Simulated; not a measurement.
**BeLi− (singlet): trial inputs and their diagnosis at distance Li1–Be2 = 3.620 Å**

2 inputs are run for BeLi− (singlet) as typed; the log has to tell whether the result can be used and what must change.

Program: an electronic-structure code, Gaussian basis. Level of theory: the settings change from run to run. These are calculated values, not measurements.

44 further runs of the same task are left out: 23 for a known fault of the program, 14 that didn't finish, 7 set aside as unsound or not needed.

### 1 What is computed

The geometry derives from a PBE0/def2-TZVPD stationary point (not a proven minimum). One bond is set to the value named and the two fragments are kept rigid.

2 atoms, charge -1, spin multiplicity 1.

Atoms are counted from 1 here; the program's logs count them from 0.

No contacts short enough for the rule that draws bonds.

### 2 Attempt 1

The input, in.yaml:

```yaml
crystal:
  periodic: [false, false, false]
  atoms:
    - {symbol: Li, position_ang: [0.000000, 0.000000, 0.000000]}
    - {symbol: Be, position_ang: [0.000000, 0.000000, 3.620000]}
basis:
  gaussian: {orbitals: def2-SVP}
total_charge: -1
magnetization: {spin_polarized: false}
correlation: {method: ccsd_t, frozen_orbitals: {Li: 20}}
accuracy: high
```

Started as:

```console
$ dft run in.yaml --threads 1 --pin off --events-out ev --progress --plain --max-ram 2393MiB
```

Standard output:

```text
Functional definition: HF
  name "HF"
  cite "Fock, Z. Phys. 61, 126 (1930) doi:10.1007/BF01340294"
  parent pbe
  exchange = exact_x
  correlation = 0
Error: "frozen_orbitals" has no count for Be
```

It took 0.03 s on 1 thread of Arm Neoverse V2, shared host.

Diagnosis: The run was refused. The frozen-orbital counts are incomplete or too large. To mend it, leave frozen_orbitals out, or give each element a count that its core has.

### 3 Attempt 2

The input, in.yaml:

```yaml
crystal:
  periodic: [false, false, false]
  atoms:
    - {symbol: Li, position_ang: [0.000000, 0.000000, 0.000000]}
    - {symbol: Be, position_ang: [0.000000, 0.000000, 3.620000]}
basis:
  gaussian: {orbitals: STO-3G}
total_charge: -1
correlation: {active_space: {window: {electrons: 6, orbitals: 2}}}
scf: {lower_state_search: off}
```

Launched as before.

Standard output:

```text
Functional definition: HF
  name "HF"
  cite "Fock, Z. Phys. 61, 126 (1930) doi:10.1007/BF01340294"
  parent pbe
  exchange = exact_x
  correlation = 0
these checks for a lower state are left out or cut short: stability, starts, cluster_reference, orbital_swaps, neighbouring_geometries, increment
119 factors; integrals over basis functions are off by at most 9.1e-4 eV
mean field evaluation 1: about -586.6032 eV, gradient 3.9e0 eV
mean field evaluation 2: about -586.6198 eV, gradient 3.8e0 eV
mean field evaluation 4: about -587.0419 eV, gradient 5.1e-1 eV
mean field evaluation 8: about -587.0424 eV, gradient 4.9e-2 eV
mean field -587.04247395 eV, -21.5734130058 hartree, gradient 6.0e-7 eV, S^2 0.000000; 0 other end points of the search recorded, 0 dependent functions left out
reference -587.04247395 eV, -21.5734130058 hartree; 4, 4 occupied and 6, 6 virtual orbitals, 119 factors
Error: 6 electrons in 2 orbitals form no window around the highest filled level of the reference
```

Wall time 0.06 s (1 thread of Arm Neoverse V2, shared host).

What is wrong: The run stopped with an error. The active window can't be built from these electrons and orbitals. To mend it, choose counts that fit the spin, the electrons and the basis.

### 4 How the runs ended

```
attempt                    level                ended                                                               cause    time
      1  CCSD(T) on RHF/def2-SVP              refused               the frozen-orbital counts are incomplete or too large  0.03 s
      2       CASSCF(6,2)/STO-3G  stopped by an error  the active window can't be built from these electrons and orbitals  0.06 s
```

1 refused, 1 stopped by an error.
